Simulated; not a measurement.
**HBr₂ (doublet): trial inputs and their diagnosis at distance Br1–H2 along a hydrogen transfer = 1.772 Å**

2 inputs are run for HBr₂ (doublet) as typed; the log has to tell whether the result can be used and what must change.

Program: an electronic-structure code, Gaussian basis. Level of theory: the settings change from run to run. These are calculated values, not measurements.

## Step 1: The geometry

The geometry derives from fragments relaxed apart (PBE0/def2-TZVP) and kept rigid, so it is no stationary point. A hydrogen atom is moved between rigid fragments. No spin-orbit coupling is included. The filled d shell of Br counts as core when cores are frozen.

3 atoms, charge 0, spin multiplicity 2.

Atoms are counted from 1 here; the program's logs count them from 0.

Bond lengths: Br1–H2 1.772 Å.

## Step 2: Try 1

File in.yaml:

```yaml
crystal:
  periodic: [false, false, false]
  atoms:
    - {symbol: Br, position_ang: [0.000000, 0.000000, -1.847333]}
    - {symbol: H, position_ang: [0.000000, 0.000000, -0.075333]}
    - {symbol: Br, position_ang: [0.000000, 0.000000, 1.922667]}
basis:
  gaussian: {orbitals: "6-31G*"}
magnetization: {spin_polarized: false, initial_magnetization: 1}
correlation: {method: mp2, electrons: outside_noble_gas}
accuracy: high
scf: {max_iter: 3}
output: {forces: true}
```

Command:

```bash
$ dft run in.yaml --threads 1 --pin off --events-out ev --progress --plain --max-ram 2393MiB
```

The log of the run:

```text
Error: invalid value for `basis.gaussian`: such a run doesn't read scf.max_iter; remove what it names
```

It took 0.03 s on 1 thread of Arm Neoverse V1, shared host.

**Diagnosis.** The run was refused. The input holds a key that the program doesn't read here. Cure: remove it or spell it as the reference does.

## Step 3: Try 2

File in.yaml:

```yaml
crystal:
  periodic: [false, false, false]
  atoms:
    - {symbol: Br, position_ang: [0.000000, 0.000000, -1.847333]}
    - {symbol: H, position_ang: [0.000000, 0.000000, -0.075333]}
    - {symbol: Br, position_ang: [0.000000, 0.000000, 1.922667]}
basis:
  gaussian: {orbitals: cc-pVDZ}
magnetization: {spin_polarized: false, initial_magnetization: 1}
correlation: {active_space: {ras: {orbitals: [7, 1, 23], electrons: 12, max_holes: 2, max_particles: 2}, fixed_orbitals: true}}
accuracy: high
```

Launched as before.

The log of the run:

```text
Functional definition: HF
  name "HF"
  cite "Fock, Z. Phys. 61, 126 (1930) doi:10.1007/BF01340294"
  parent pbe
  exchange = exact_x
  correlation = 0
1059 factors; integrals over basis functions are off by at most 4.6e-9 eV
mean field evaluation 1: about -140009.5075 eV, gradient 9.6e0 eV
mean field evaluation 2: about -140009.5193 eV, gradient 9.6e0 eV
mean field evaluation 4: about -140010.2005 eV, gradient 1.5e0 eV
mean field evaluation 8: about -140010.2826 eV, gradient 2.5e-1 eV
mean field evaluation 16: about -140010.2936 eV, gradient 4.1e-1 eV
mean field evaluation 32: about -140010.2180 eV, gradient 2.0e0 eV
mean field evaluation 64: about -140010.4501 eV, gradient 2.1e-7 eV
mean field evaluation 96: about -140009.5285 eV, gradient 1.1e-1 eV
mean field evaluation 128: about -140005.7548 eV, gradient 2.8e1 eV
mean field evaluation 160: about -140010.2839 eV, gradient 1.2e-6 eV
mean field -140010.45012969 eV, -5145.2891397743 hartree, gradient 8.0e-8 eV, S^2 0.750000; 12 other end points of the search recorded, 0 dependent functions left out
reference -140010.45012969 eV, -5145.2891397743 hartree; 36, 35 occupied and 23, 24 virtual orbitals, 1059 factors
Error: 12 electrons in 31 orbitals form no window around the highest filled level of the reference
```

Wall time 11 s (1 thread of Arm Neoverse V1, shared host).

What is wrong: The run stopped with an error. The electron count of the restricted space is wrong. Cure: count the correlated electrons again.

## Step 4: How the runs ended

| try | level | ended | cause | time |
| --- | --- | --- | --- | --- |
| 1 | MP2 on ROHF/6-31G* | refused | the input holds a key that the program doesn't read here | 0.03 s |
| 2 | CISD/cc-pVDZ | stopped by an error | the electron count of the restricted space is wrong | 11 s |

1 refused, 1 stopped by an error.
